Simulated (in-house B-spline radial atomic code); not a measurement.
# Th: excited configurations

Aim: the energies of several excited configurations of Th above a reference configuration, each from its own self-consistent run.

The numbers are computed with in-house B-spline radial atomic code version 1 (Dirac-Hartree-Fock, average of configuration, Fermi nucleus, basis-set limit), except any that are marked as measured or tabulated.

### 1 The atom as given

| Item | Value |
| --- | --- |
| element | thorium (Z = 90) |
| charge | 0 |
| electrons | 90 |
| configuration | [Rn] 6d2 7s2 |
| Hamiltonian | Dirac-Coulomb |
| nucleus | Fermi, rms radius 5.785 fm |

The outer shells:

[Rn] 6d2 7s2
```
[Rn] core
6d [↑ ][↑ ][  ][  ][  ]
7s [↑↓]
```

The boxes draw the filling by Hund's rule, which heavy ions in jj coupling don't follow; these runs average over all states of the configuration.

Input settings:

```ini
Z = 90
electrons = 90.0
configuration = [Rn] 6d2 7s2
hamiltonian = dirac
method = hf
spin_polarised = False
nucleus = fermi
rms_radius = 5.7848
mass_number = 232
atomic_mass = 232.038053606
speed_of_light = 137.035999084
```

This reference run was done before. Its total energy is -26510.488602 hartree, and its levels are (the highest eight at most):

```tsv
orbital	occupation	energy (eV)	<r> (bohr)
5d3/2	4	-108.34	0.9135
5d5/2	6	-101.19	0.9414
6s1/2	2	-56.218	1.559
6p1/2	2	-35.855	1.733
6p3/2	4	-27.267	1.950
6d3/2	0.8	-6.068	3.035
6d5/2	1.2	-5.733	3.162
7s1/2	2	-5.699	4.307
```

### 2 Run with [Rn] 6d1 7s2 10f1

Changes to the settings of step 1:

```diff
@@ -2,3 +2,3 @@
 electrons = 90.0
-configuration = [Rn] 6d2 7s2
+configuration = [Rn] 6d1 7s2 10f1
 hamiltonian = dirac
```

The program writes no log. Results of the run, from its result record (rounded, main fields):

```text
{
  "status": "converged",
  "warnings": ["10f5/2 reaches the box edge", "10f7/2 reaches the box edge"],
  "scf [iteration, energy, orbital gradient]": [
    [1, -26507.831029, 1.57],
    [2, -26510.1414748, 0.104],
    [3, -26510.2842, 0.0382],
    [4, -26510.3032232, 0.016],
    [5, -26510.3066001, 0.0035],
    [6, -26510.3068045, 0.000526],
    [7, -26510.3068162, 0.000193],
    [8, -26510.3068178, 4.96e-05],
    [9, -26510.306818, 8e-06],
    [10, -26510.306818, 1.84e-06],
    [11, -26510.306818, 1.6e-07]
  ],
  "energy [hartree]": {"total": -26510.306818, "kinetic": 32041.3536789, "nuclear": -68004.9265801, "coulomb": 9900.52342223, "exact_exchange": -447.257338987},
  "breit [hartree]": {"gaunt": 38.78592, "retardation": -4.097283, "frequency_dependence": -0.9002507},
  "qed [hartree]": {"self_energy": 30.82892, "uehling": -7.432828, "wichmann_kroll": 0.3858024},
  "recoil [hartree]": 0.03605243,
  "total_with_corrections [hartree]": -26452.7004823,
  "orbitals [hartree, bohr; first row names the columns]": [
    ["name", "occ", "eps", "<r>"],
    ["1s1/2", 2.0, -4058.6873, 0.014104],
    ["2s1/2", 2.0, -758.81347, 0.058447],
    ["2p1/2", 2.0, -730.16, 0.047527],
    ["2p3/2", 4.0, -603.84925, 0.057442],
    ["3s1/2", 2.0, -193.3714, 0.15193],
    ["3p1/2", 2.0, -180.39767, 0.14306],
    ["3p3/2", 4.0, -151.15596, 0.16087],
    ["3d3/2", 4.0, -130.57057, 0.13914],
    ["3d5/2", 6.0, -124.61812, 0.14444],
    ["4s1/2", 2.0, -50.453769, 0.33132],
    ["4p1/2", 2.0, -44.608844, 0.33037],
    ["4p3/2", 4.0, -36.975733, 0.3649],
    ["4d3/2", 4.0, -27.583861, 0.36319],
    ["4d5/2", 6.0, -26.161156, 0.37388],
    ["5s1/2", 2.0, -11.827205, 0.70207],
    ["5p1/2", 2.0, -9.5083217, 0.73315],
    ["5p3/2", 4.0, -7.764956, 0.80784],
    ["4f5/2", 6.0, -13.794279, 0.36694],
    ["4f7/2", 8.0, -13.436178, 0.37232],
    ["5d3/2", 4.0, -4.2388855, 0.91364],
    ["5d5/2", 6.0, -3.976174, 0.94147],
    ["6s1/2", 2.0, -2.3232337, 1.5523],
    ["6p1/2", 2.0, -1.5663338, 1.7208],
    ["6p3/2", 4.0, -1.2464268, 1.93],
    ["6d3/2", 0.4, -0.4604863, 2.788],
    ["6d5/2", 0.6, -0.44541681, 2.8819],
    ["7s1/2", 2.0, -0.40805682, 3.8792],
    ["10f5/2", 0.42857, -0.0077865865, 90.293],
    ["10f7/2", 0.57143, -0.0077618365, 90.583]
  ],
  "sum_r [bohr^k]": {"-1": 755.7341, "1": 145.5187, "2": 9308.829},
  "energy_minus_base [hartree]": 0.181783959,
  "energy_minus_base_with_corrections [hartree]": 0.182670188
}
```

Wall time 9.6 s (1 thread, shared host).

energy_minus_base is the energy less that of the reference run.

### 3 [Rn] 5g1 6d2 7s1

Changes to the settings of step 2:

```diff
@@ -2,3 +2,3 @@
 electrons = 90.0
-configuration = [Rn] 6d1 7s2 10f1
+configuration = [Rn] 5g1 6d2 7s1
 hamiltonian = dirac
```

Result record:

```text
{
  "status": "converged",
  "scf [iteration, energy, orbital gradient]": [
    [1, -26507.6094119, 1.57],
    [2, -26510.0424265, 0.103],
    [3, -26510.2733011, 0.0386],
    [4, -26510.3044561, 0.0161],
    [5, -26510.3086329, 0.00379],
    [6, -26510.3091706, 0.000652],
    [7, -26510.3091829, 9.5e-05],
    [8, -26510.3091833, 3.91e-05],
    [9, -26510.3091834, 5.87e-06],
    [10, -26510.3091834, 7.6e-07]
  ],
  "energy [hartree]": {"total": -26510.3091834, "kinetic": 32041.0892681, "nuclear": -68012.0147947, "coulomb": 9907.743036, "exact_exchange": -447.126692751},
  "breit [hartree]": {"gaunt": 38.78523, "retardation": -4.097226, "frequency_dependence": -0.9002523},
  "qed [hartree]": {"self_energy": 30.82781, "uehling": -7.432565, "wichmann_kroll": 0.3857894},
  "recoil [hartree]": 0.0360525,
  "total_with_corrections [hartree]": -26452.7043428,
  "orbitals [hartree, bohr; first row names the columns]": [
    ["name", "occ", "eps", "<r>"],
    ["1s1/2", 2.0, -4058.6038, 0.014104],
    ["2s1/2", 2.0, -758.72711, 0.058447],
    ["2p1/2", 2.0, -730.07436, 0.047527],
    ["2p3/2", 4.0, -603.76333, 0.057442],
    ["3s1/2", 2.0, -193.28511, 0.15193],
    ["3p1/2", 2.0, -180.31181, 0.14306],
    ["3p3/2", 4.0, -151.07022, 0.16087],
    ["3d3/2", 4.0, -130.48495, 0.13914],
    ["3d5/2", 6.0, -124.53251, 0.14444],
    ["4s1/2", 2.0, -50.367736, 0.33132],
    ["4p1/2", 2.0, -44.523605, 0.33037],
    ["4p3/2", 4.0, -36.890465, 0.3649],
    ["4d3/2", 4.0, -27.499172, 0.36318],
    ["4d5/2", 6.0, -26.076442, 0.37388],
    ["5s1/2", 2.0, -11.741509, 0.70219],
    ["5p1/2", 2.0, -9.4244816, 0.73313],
    ["5p3/2", 4.0, -7.680936, 0.80773],
    ["4f5/2", 6.0, -13.709366, 0.36695],
    ["4f7/2", 8.0, -13.351261, 0.37233],
    ["5d3/2", 4.0, -4.1555392, 0.91344],
    ["5d5/2", 6.0, -3.8927097, 0.94129],
    ["6s1/2", 2.0, -2.2372607, 1.562],
    ["6p1/2", 2.0, -1.4913139, 1.73],
    ["6p3/2", 4.0, -1.175324, 1.9406],
    ["5g7/2", 0.44444, -0.020001398, 27.495],
    ["5g9/2", 0.55556, -0.020001422, 27.494],
    ["6d3/2", 0.8, -0.39255016, 2.8728],
    ["6d5/2", 1.2, -0.37831167, 2.976],
    ["7s1/2", 1.0, -0.37253475, 3.9638]
  ],
  "sum_r [bohr^k]": {"-1": 755.8128, "1": 81.86293, "2": 911.6389},
  "energy_minus_base [hartree]": 0.179418573,
  "energy_minus_base_with_corrections [hartree]": 0.178809683
}
```

It took 7.8 s on 1 thread, shared host.

### 4 [Rn] 6d2 7s1 10g1

Changes to the settings of step 3:

```diff
@@ -2,3 +2,3 @@
 electrons = 90.0
-configuration = [Rn] 5g1 6d2 7s1
+configuration = [Rn] 6d2 7s1 10g1
 hamiltonian = dirac
```

Result record:

```text
{
  "status": "converged",
  "warnings": ["10g7/2 reaches the box edge", "10g9/2 reaches the box edge"],
  "scf [iteration, energy, orbital gradient]": [
    [1, -26507.5937978, 1.57],
    [2, -26510.0338374, 0.103],
    [3, -26510.2584255, 0.0386],
    [4, -26510.2894665, 0.0161],
    [5, -26510.2936273, 0.00379],
    [6, -26510.2941659, 0.000652],
    [7, -26510.2941782, 9.53e-05],
    [8, -26510.2941786, 3.92e-05],
    [9, -26510.2941787, 5.88e-06],
    [10, -26510.2941787, 7.61e-07]
  ],
  "energy [hartree]": {"total": -26510.2941787, "kinetic": 32041.0743515, "nuclear": -68009.3214328, "coulomb": 9905.07959545, "exact_exchange": -447.126692802},
  "breit [hartree]": {"gaunt": 38.78523, "retardation": -4.097226, "frequency_dependence": -0.9002523},
  "qed [hartree]": {"self_energy": 30.82781, "uehling": -7.432565, "wichmann_kroll": 0.3857894},
  "recoil [hartree]": 0.03605246,
  "total_with_corrections [hartree]": -26452.6893382,
  "orbitals [hartree, bohr; first row names the columns]": [
    ["name", "occ", "eps", "<r>"],
    ["1s1/2", 2.0, -4058.6338, 0.014104],
    ["2s1/2", 2.0, -758.75704, 0.058447],
    ["2p1/2", 2.0, -730.10429, 0.047527],
    ["2p3/2", 4.0, -603.79326, 0.057442],
    ["3s1/2", 2.0, -193.31504, 0.15193],
    ["3p1/2", 2.0, -180.34174, 0.14306],
    ["3p3/2", 4.0, -151.10015, 0.16087],
    ["3d3/2", 4.0, -130.51487, 0.13914],
    ["3d5/2", 6.0, -124.56244, 0.14444],
    ["4s1/2", 2.0, -50.397662, 0.33132],
    ["4p1/2", 2.0, -44.553532, 0.33037],
    ["4p3/2", 4.0, -36.920391, 0.3649],
    ["4d3/2", 4.0, -27.529099, 0.36318],
    ["4d5/2", 6.0, -26.106368, 0.37388],
    ["5s1/2", 2.0, -11.771435, 0.70219],
    ["5p1/2", 2.0, -9.4544079, 0.73313],
    ["5p3/2", 4.0, -7.7108623, 0.80773],
    ["4f5/2", 6.0, -13.739292, 0.36695],
    ["4f7/2", 8.0, -13.381187, 0.37233],
    ["5d3/2", 4.0, -4.1854655, 0.91344],
    ["5d5/2", 6.0, -3.922636, 0.94129],
    ["6s1/2", 2.0, -2.267187, 1.562],
    ["6p1/2", 2.0, -1.5212403, 1.73],
    ["6p3/2", 4.0, -1.2052504, 1.9406],
    ["6d3/2", 0.8, -0.4224768, 2.8728],
    ["6d5/2", 1.2, -0.4082383, 2.976],
    ["7s1/2", 1.0, -0.40246151, 3.9638],
    ["10g7/2", 0.44444, -0.0049967477, 138.94],
    ["10g9/2", 0.55556, -0.004996761, 138.94]
  ],
  "sum_r [bohr^k]": {"-1": 755.7829, "1": 193.3044, "2": 21798.9},
  "energy_minus_base [hartree]": 0.194423229,
  "energy_minus_base_with_corrections [hartree]": 0.193814308
}
```

Run time: 11 s. Hardware: 1 thread, shared host.

### 5 Run with [Xe] 4f14 5d9 6s2 6p6 6d2 7s2 7d1

Changes to the settings of step 4:

```diff
@@ -2,3 +2,3 @@
 electrons = 90.0
-configuration = [Rn] 6d2 7s1 10g1
+configuration = [Xe] 4f14 5d9 6s2 6p6 6d2 7s2 7d1
 hamiltonian = dirac
```

Result record:

```text
{
  "status": "converged",
  "scf [iteration, energy, orbital gradient]": [
    [1, -26503.1627517, 1.57],
    [2, -26506.3719507, 0.0945],
    [3, -26506.8170987, 0.0393],
    [4, -26506.888535, 0.0163],
    [5, -26506.9069186, 0.00436],
    [6, -26506.9078944, 0.000732],
    [7, -26506.9079772, 0.000218],
    [8, -26506.9079855, 4.9e-05],
    [9, -26506.9079858, 2.55e-05],
    [10, -26506.9079859, 5.42e-06],
    [11, -26506.9079859, 5.06e-07]
  ],
  "energy [hartree]": {"total": -26506.9079859, "kinetic": 32038.5590395, "nuclear": -67974.8778372, "coulomb": 9875.37220323, "exact_exchange": -445.961391356},
  "breit [hartree]": {"gaunt": 38.78568, "retardation": -4.097189, "frequency_dependence": -0.9004654},
  "qed [hartree]": {"self_energy": 30.83102, "uehling": -7.43326, "wichmann_kroll": 0.3858247},
  "recoil [hartree]": 0.0360539,
  "total_with_corrections [hartree]": -26449.3003235,
  "orbitals [hartree, bohr; first row names the columns]": [
    ["name", "occ", "eps", "<r>"],
    ["1s1/2", 2.0, -4059.0314, 0.014104],
    ["2s1/2", 2.0, -759.16555, 0.058446],
    ["2p1/2", 2.0, -730.51127, 0.047527],
    ["2p3/2", 4.0, -604.20084, 0.057442],
    ["3s1/2", 2.0, -193.71229, 0.15192],
    ["3p1/2", 2.0, -180.73923, 0.14306],
    ["3p3/2", 4.0, -151.49562, 0.16086],
    ["3d3/2", 4.0, -130.91123, 0.13914],
    ["3d5/2", 6.0, -124.95836, 0.14444],
    ["4s1/2", 2.0, -50.779435, 0.33127],
    ["4p1/2", 2.0, -44.933113, 0.33033],
    ["4p3/2", 4.0, -37.298252, 0.36483],
    ["4d3/2", 4.0, -27.902244, 0.36344],
    ["4d5/2", 6.0, -26.479044, 0.37415],
    ["5s1/2", 2.0, -12.08841, 0.69946],
    ["5p1/2", 2.0, -9.7480313, 0.72961],
    ["5p3/2", 4.0, -7.9838184, 0.80293],
    ["4f5/2", 6.0, -14.114868, 0.36661],
    ["4f7/2", 8.0, -13.756515, 0.37197],
    ["5d3/2", 3.6, -4.4624586, 0.90286],
    ["5d5/2", 5.4, -4.1944347, 0.92933],
    ["6s1/2", 2.0, -2.4111305, 1.5203],
    ["6p1/2", 2.0, -1.6300695, 1.6764],
    ["6p3/2", 4.0, -1.2862197, 1.8723],
    ["6d3/2", 0.8, -0.43619819, 2.6073],
    ["6d5/2", 1.2, -0.41582636, 2.6988],
    ["7s1/2", 2.0, -0.3522882, 3.7486],
    ["7d3/2", 0.4, -0.051699985, 11.957],
    ["7d5/2", 0.6, -0.051165661, 12.155]
  ],
  "sum_r [bohr^k]": {"-1": 755.4002, "1": 67.90181, "2": 257.0966},
  "energy_minus_base [hartree]": 3.58061605,
  "energy_minus_base_with_corrections [hartree]": 3.58282899
}
```

Wall time 4.9 s (1 thread, shared host).

### 6 Run with [Rn] 6d1 7s2 7d1

Changes to the settings of step 5:

```diff
@@ -2,3 +2,3 @@
 electrons = 90.0
-configuration = [Xe] 4f14 5d9 6s2 6p6 6d2 7s2 7d1
+configuration = [Rn] 6d1 7s2 7d1
 hamiltonian = dirac
```

Result record:

```text
{
  "status": "converged",
  "scf [iteration, energy, orbital gradient]": [
    [1, -26507.8831329, 1.57],
    [2, -26510.1269135, 0.104],
    [3, -26510.3094132, 0.0383],
    [4, -26510.3367108, 0.016],
    [5, -26510.3473545, 0.00386],
    [6, -26510.3491848, 0.00135],
    [7, -26510.3496864, 0.000753],
    [8, -26510.349786, 0.000124],
    [9, -26510.3497873, 4.82e-05],
    [10, -26510.3497878, 1.38e-05],
    [11, -26510.3497879, 3.38e-06],
    [12, -26510.3497879, 1.23e-06],
    [13, -26510.3497879, 7.47e-08]
  ],
  "energy [hartree]": {"total": -26510.3497879, "kinetic": 32041.3923393, "nuclear": -68011.9211316, "coulomb": 9907.43759127, "exact_exchange": -447.258586818},
  "breit [hartree]": {"gaunt": 38.78592, "retardation": -4.097283, "frequency_dependence": -0.9002506},
  "qed [hartree]": {"self_energy": 30.8289, "uehling": -7.432824, "wichmann_kroll": 0.3858022},
  "recoil [hartree]": 0.03605254,
  "total_with_corrections [hartree]": -26452.7434711,
  "orbitals [hartree, bohr; first row names the columns]": [
    ["name", "occ", "eps", "<r>"],
    ["1s1/2", 2.0, -4058.6095, 0.014104],
    ["2s1/2", 2.0, -758.73563, 0.058447],
    ["2p1/2", 2.0, -730.08217, 0.047527],
    ["2p3/2", 4.0, -603.77142, 0.057442],
    ["3s1/2", 2.0, -193.2936, 0.15193],
    ["3p1/2", 2.0, -180.31987, 0.14306],
    ["3p3/2", 4.0, -151.07817, 0.16087],
    ["3d3/2", 4.0, -130.49278, 0.13914],
    ["3d5/2", 6.0, -124.54033, 0.14444],
    ["4s1/2", 2.0, -50.375992, 0.33132],
    ["4p1/2", 2.0, -44.531081, 0.33037],
    ["4p3/2", 4.0, -36.897971, 0.3649],
    ["4d3/2", 4.0, -27.506113, 0.36319],
    ["4d5/2", 6.0, -26.083407, 0.37388],
    ["5s1/2", 2.0, -11.749486, 0.70207],
    ["5p1/2", 2.0, -9.430637, 0.73315],
    ["5p3/2", 4.0, -7.6872696, 0.80784],
    ["4f5/2", 6.0, -13.716523, 0.36694],
    ["4f7/2", 8.0, -13.358421, 0.37232],
    ["5d3/2", 4.0, -4.1612165, 0.91364],
    ["5d5/2", 6.0, -3.8984971, 0.94147],
    ["6s1/2", 2.0, -2.2456181, 1.5525],
    ["6p1/2", 2.0, -1.4889299, 1.721],
    ["6p3/2", 4.0, -1.1691193, 1.9302],
    ["6d3/2", 0.4, -0.38333817, 2.778],
    ["6d5/2", 0.6, -0.36820347, 2.8718],
    ["7s1/2", 2.0, -0.33144447, 3.8938],
    ["7d3/2", 0.4, -0.052826064, 12.04],
    ["7d5/2", 0.6, -0.052339849, 12.224]
  ],
  "sum_r [bohr^k]": {"-1": 755.8118, "1": 67.23105, "2": 257.4852},
  "energy_minus_base [hartree]": 0.138814027,
  "energy_minus_base_with_corrections [hartree]": 0.139681426
}
```

Run time: 5.4 s. Hardware: 1 thread, shared host.

### 7 [Rn] 6d2 7s1 11d1

Changes to the settings of step 6:

```diff
@@ -2,3 +2,3 @@
 electrons = 90.0
-configuration = [Rn] 6d1 7s2 7d1
+configuration = [Rn] 6d2 7s1 11d1
 hamiltonian = dirac
```

Result record:

```text
{
  "status": "converged",
  "scf [iteration, energy, orbital gradient]": [
    [1, -26507.6004898, 1.57],
    [2, -26510.0492546, 0.103],
    [3, -26510.2595988, 0.0385],
    [4, -26510.2916792, 0.0161],
    [5, -26510.2981743, 0.00373],
    [6, -26510.2986591, 0.00047],
    [7, -26510.298701, 0.000198],
    [8, -26510.2987097, 4.39e-05],
    [9, -26510.29871, 8.68e-06],
    [10, -26510.29871, 9.87e-07],
    [11, -26510.29871, 3.39e-07]
  ],
  "energy [hartree]": {"total": -26510.29871, "kinetic": 32041.0784305, "nuclear": -68010.0528676, "coulomb": 9905.8026502, "exact_exchange": -447.126923066},
  "breit [hartree]": {"gaunt": 38.78523, "retardation": -4.097226, "frequency_dependence": -0.9002522},
  "qed [hartree]": {"self_energy": 30.82781, "uehling": -7.432565, "wichmann_kroll": 0.3857894},
  "recoil [hartree]": 0.03605247,
  "total_with_corrections [hartree]": -26452.6938713,
  "orbitals [hartree, bohr; first row names the columns]": [
    ["name", "occ", "eps", "<r>"],
    ["1s1/2", 2.0, -4058.6256, 0.014104],
    ["2s1/2", 2.0, -758.7489, 0.058447],
    ["2p1/2", 2.0, -730.09615, 0.047527],
    ["2p3/2", 4.0, -603.78512, 0.057442],
    ["3s1/2", 2.0, -193.3069, 0.15193],
    ["3p1/2", 2.0, -180.3336, 0.14306],
    ["3p3/2", 4.0, -151.09201, 0.16087],
    ["3d3/2", 4.0, -130.50674, 0.13914],
    ["3d5/2", 6.0, -124.5543, 0.14444],
    ["4s1/2", 2.0, -50.389529, 0.33132],
    ["4p1/2", 2.0, -44.545399, 0.33037],
    ["4p3/2", 4.0, -36.912259, 0.3649],
    ["4d3/2", 4.0, -27.520968, 0.36318],
    ["4d5/2", 6.0, -26.098237, 0.37388],
    ["5s1/2", 2.0, -11.763307, 0.70219],
    ["5p1/2", 2.0, -9.4462827, 0.73313],
    ["5p3/2", 4.0, -7.7027378, 0.80773],
    ["4f5/2", 6.0, -13.731161, 0.36695],
    ["4f7/2", 8.0, -13.373056, 0.37233],
    ["5d3/2", 4.0, -4.1773441, 0.91344],
    ["5d5/2", 6.0, -3.9145149, 0.94129],
    ["6s1/2", 2.0, -2.2590775, 1.562],
    ["6p1/2", 2.0, -1.5131518, 1.73],
    ["6p3/2", 4.0, -1.1971756, 1.9406],
    ["6d3/2", 0.8, -0.41449587, 2.8736],
    ["6d5/2", 1.2, -0.40026176, 2.9769],
    ["7s1/2", 1.0, -0.3944885, 3.9651],
    ["11d3/2", 0.4, -0.0095822393, 75.684],
    ["11d5/2", 0.6, -0.0095313128, 76.131]
  ],
  "sum_r [bohr^k]": {"-1": 755.791, "1": 130.324, "2": 6546.325},
  "energy_minus_base [hartree]": 0.189891909,
  "energy_minus_base_with_corrections [hartree]": 0.189281213
}
```

Run time: 10 s. Hardware: 1 thread, shared host.

### 8 The excitation energies

| net move | configuration | energy above the reference (eV) | with Breit, QED, recoil (eV) | largest <r> (bohr) |
| --- | --- | --- | --- | --- |
| 6d → 7d | [Rn] 6d1 7s2 7d1 | 3.777 | 3.801 | 12.2 |
| 7s → 5g | [Rn] 5g1 6d2 7s1 | 4.882 | 4.866 | 27.5 |
| 6d → 10f | [Rn] 6d1 7s2 10f1 | 4.947 | 4.971 | 90.6 |
| 7s → 11d | [Rn] 6d2 7s1 11d1 | 5.167 | 5.151 | 76.1 |
| 7s → 10g | [Rn] 6d2 7s1 10g1 | 5.291 | 5.274 | 139 |
| 5d → 7d | [Xe] 4f14 5d9 6s2 6p6 6d2 7s2 7d1 | 97.434 | 97.494 | 12.2 |

What this shows: The lowest of them is 6d → 7d at 3.777 eV and the highest 5d → 7d at 97.434 eV. 1 of them lies more than 2 % above the ionisation threshold that Koopmans' theorem gives (5.699 eV), where such states can decay by emitting an electron. Two partly filled shells share a symmetry and can mix in the average, which may lower the energy, for: 6d → 7d; 7s → 11d; 5d → 7d. These are averages over configurations, without correlation, not spectroscopic levels.
